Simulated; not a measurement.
# CH7BO4: a spread of methods and bases, part 2 of 2

Gaussian basis; the settings change from run to run.

## Step 9: HSE06/aug-cc-pVDZ

Set apart from the defaults: multiplicity 3.

in.yaml

```yaml
crystal:
  periodic: [false, false, false]
  atoms:
    - {symbol: C, position_ang: [1.348331, -1.188950, 1.137812]}
    - {symbol: O, position_ang: [1.318765, 0.150984, 0.664079]}
    - {symbol: B, position_ang: [-1.485239, 0.770565, -0.912547]}
    - {symbol: O, position_ang: [-2.693008, 0.898993, -1.535103]}
    - {symbol: O, position_ang: [-0.391722, 0.388498, -1.654199]}
    - {symbol: O, position_ang: [-1.440872, 1.024823, 0.429038]}
    - {symbol: H, position_ang: [2.188966, -1.744712, 0.712842]}
    - {symbol: H, position_ang: [0.419100, -1.656851, 0.815224]}
    - {symbol: H, position_ang: [1.399401, -1.225585, 2.229591]}
    - {symbol: H, position_ang: [2.120822, 0.604241, 0.933743]}
    - {symbol: H, position_ang: [-2.620336, 0.699520, -2.470311]}
    - {symbol: H, position_ang: [0.406330, 0.326532, -1.115993]}
    - {symbol: H, position_ang: [-0.550138, 0.917042, 0.780623]}
basis:
  gaussian: {orbitals: aug-cc-pVDZ}
magnetization: {spin_polarized: true, initial_magnetization: 2}
hamiltonian: {xc: {name: HSE06}}
output: {forces: true}
```

Command:

```bash
$ dft run in.yaml --threads 4 --pin off --events-out ev --progress --plain --max-ram 11315MiB
```

Standard output:

```text
Functional definition: HSE06
  name "HSE06"
  cite "Heyd, Scuseria & Ernzerhof, J. Chem. Phys. 118, 8207 (2003) doi:10.1063/1.1564060"
  cite "Krukau, Vydrov, Izmaylov & Scuseria, J. Chem. Phys. 125, 224106 (2006) doi:10.1063/1.2404663"
  cite "Heyd & Scuseria, J. Chem. Phys. 120, 7274 (2004) doi:10.1063/1.1668634"
  cite "Ernzerhof & Perdew, J. Chem. Phys. 109, 3313 (1998) doi:10.1063/1.476928"
  cite "Perdew, Burke & Ernzerhof, Phys. Rev. Lett. 77, 3865 (1996) doi:10.1103/PhysRevLett.77.3865"
  parent pbe
  parameter a = 0.25
  parameter omega = 0.11/bohr
  # The whole range is PBE's own exchange, as in plane waves. The composition of these papers is wPBEh.
  exchange = pbe_x - a*pbe_x_sr(omega) + a*exact_x_sr(omega)
  correlation = pbe_c
1613 factors; their error is unknown
232 factors; integrals over basis functions are off by at most 5.0e-7 eV
mean field evaluation 1: about -9988.2912 eV, gradient 6.1e1 eV
mean field evaluation 2: about -9956.6346 eV, gradient 1.1e2 eV
mean field evaluation 4: about -9997.3242 eV, gradient 2.9e1 eV
mean field evaluation 8: about -10003.0521 eV, gradient 3.0e0 eV
mean field evaluation 16: about -10003.1317 eV, gradient 1.3e-1 eV
mean field evaluation 32: about -10003.1318 eV, gradient 6.7e-5 eV
mean field evaluation 64: about -10002.8251 eV, gradient 1.8e0 eV
mean field -10003.13184122 eV, -367.6083147984 hartree, gradient 9.4e-6 eV, S^2 2.004680; 10 other end points of the search recorded, 0 dependent functions left out
the calculation of the forces begins
reference -10003.13192394 eV, -367.6083178384 hartree; 26, 24 occupied and 175, 177 virtual orbitals, 1613 factors
Total energy: -10003.13192394 eV, -367.6083178384 hartree
Atom 0 at     1.348331    -1.188950     1.137812 Å, force    -1.663095    -0.444632    -0.720688 eV/Å
Atom 1 at     1.318765     0.150984     0.664079 Å, force    -3.116120    -2.695353    -0.715284 eV/Å
Atom 2 at    -1.485239     0.770565    -0.912547 Å, force    -0.363270     0.086194    -0.405930 eV/Å
Atom 3 at    -2.693008     0.898993    -1.535103 Å, force     0.018430     0.019719     0.179745 eV/Å
Atom 4 at    -0.391722     0.388498    -1.654199 Å, force     0.038310    -0.176379    -0.012686 eV/Å
Atom 5 at    -1.440872     1.024823     0.429038 Å, force    -0.084393    -0.110367     0.227409 eV/Å
Atom 6 at     2.188966    -1.744712     0.712842 Å, force     0.881592     0.179916     0.014262 eV/Å
Atom 7 at     0.419100    -1.656851     0.815224 Å, force    -0.211349     0.073853    -0.141337 eV/Å
Atom 8 at     1.399401    -1.225585     2.229591 Å, force     0.595912     0.371541     0.570417 eV/Å
Atom 9 at     2.120822     0.604241     0.933743 Å, force     3.831424     2.266353     1.241805 eV/Å
Atom 10 at    -2.620336     0.699520    -2.470311 Å, force    -0.018461    -0.005092    -0.138311 eV/Å
Atom 11 at     0.406330     0.326532    -1.115993 Å, force     0.148734     0.138837    -0.275196 eV/Å
Atom 12 at    -0.550138     0.917042     0.780623 Å, force    -0.057713     0.295409     0.175794 eV/Å
Dipole moment:     0.031943    -0.930794     0.005353 e Å
```

It took 27 s on 4 threads of Arm Neoverse V2, shared host; peak memory 1.2 GiB.

Largest force 4.621 eV/Å, dipole 4.47 D, ⟨S²⟩ 2.005.

## Step 10: B97/aug-pcseg-2

Changes to in.yaml since step 9:

```diff
@@ -17,5 +17,3 @@
 basis:
-  gaussian: {orbitals: aug-cc-pVDZ}
-magnetization: {spin_polarized: true, initial_magnetization: 2}
-hamiltonian: {xc: {name: HSE06}}
-output: {forces: true}
+  gaussian: {orbitals: aug-pcseg-2}
+hamiltonian: {xc: {name: B97}}
```

The command is unchanged.

Standard output, cut to the lines that bear on the results:

```text
Functional definition: B97
  name "B97"
  cite "Becke, J. Chem. Phys. 107, 8554 (1997) doi:10.1063/1.475007"
[...]
      + integral(e_c_pw_opposite_spin*poly(b97_u_opposite, cos0, cos1, cos2))
1615 factors; their error is unknown
[...]
mean field -10020.98313635 eV, -368.2643377946 hartree, gradient 3.3e-5 eV, S^2 0.000000; 0 other end points of the search recorded, 0 dependent functions left out
reference -10020.98318309 eV, -368.2643395123 hartree; 25, 25 occupied and 412, 412 virtual orbitals, 1615 factors
Total energy: -10020.98318309 eV, -368.2643395123 hartree
```

It took 14 s on 4 threads of Arm Neoverse V2, shared host; peak memory 1.3 GiB.

## Step 11: The runs in one table

| level | charge | multiplicity | geometry | functions | energy (eV) | time |
| --- | --- | --- | --- | --- | --- | --- |
| BHLYP/aug-cc-pVTZ | 1 | 2 | relaxed | 437 | -10007.934 | 69 s |
| revPBE/pcseg-2 | 0 | 1 | relaxed | 278 | -10021.449 | 2.6 s |
| RPA/def2-SVP | 0 | 1 | relaxed | 119 | -9995.691 | 2 s |
| SVWN5/cc-pVDZ | 0 | 1 | shaken, point charge | 119 | -9940.156 | 2.9 s |
| B97M-V/6-31G | 0 | 1 | shaken | 68 | -10013.242 | 3 s |
| revPBE/6-31G* | 0 | 1 | relaxed | 104 | -10015.416 | 0.5 s |
| wB97/def2-TZVPD | 0 | 1 | relaxed | 297 | -10022.502 | 43 s |
| HSE06/aug-cc-pVDZ | 0 | 3 | relaxed | 201 | -10003.132 | 27 s |
| B97/aug-pcseg-2 | 0 | 1 | relaxed | 437 | -10020.983 | 14 s |

## Step 12: Outcome

What follows sums up all 2 parts.

| quantity | value |
| --- | --- |
| runs | 9 |
| quickest | revPBE/6-31G*, 0.5 s |
| slowest | BHLYP/aug-cc-pVTZ, 69 s |
| spread of total energies, same state and geometry | 26.8 eV |
| dipole, same state and geometry | 5.42 to 5.67 D |

**Reading.** Run time spans a factor of 137, from revPBE/6-31G* to BHLYP/aug-cc-pVTZ. The jobs differ in tasks and options as well as level. Total energies at one charge and spin differ by 27 eV between levels, so only differences within one level mean anything. At the PBE0-D4/def2-TZVP geometry and in the same state, runs without warnings or point charges leave forces up to 1.13 eV/Å (revPBE/6-31G*), against 4.3 eV/Å where the atoms were moved. At that geometry and state the dipole changes by 5 % between the lowest and highest value.
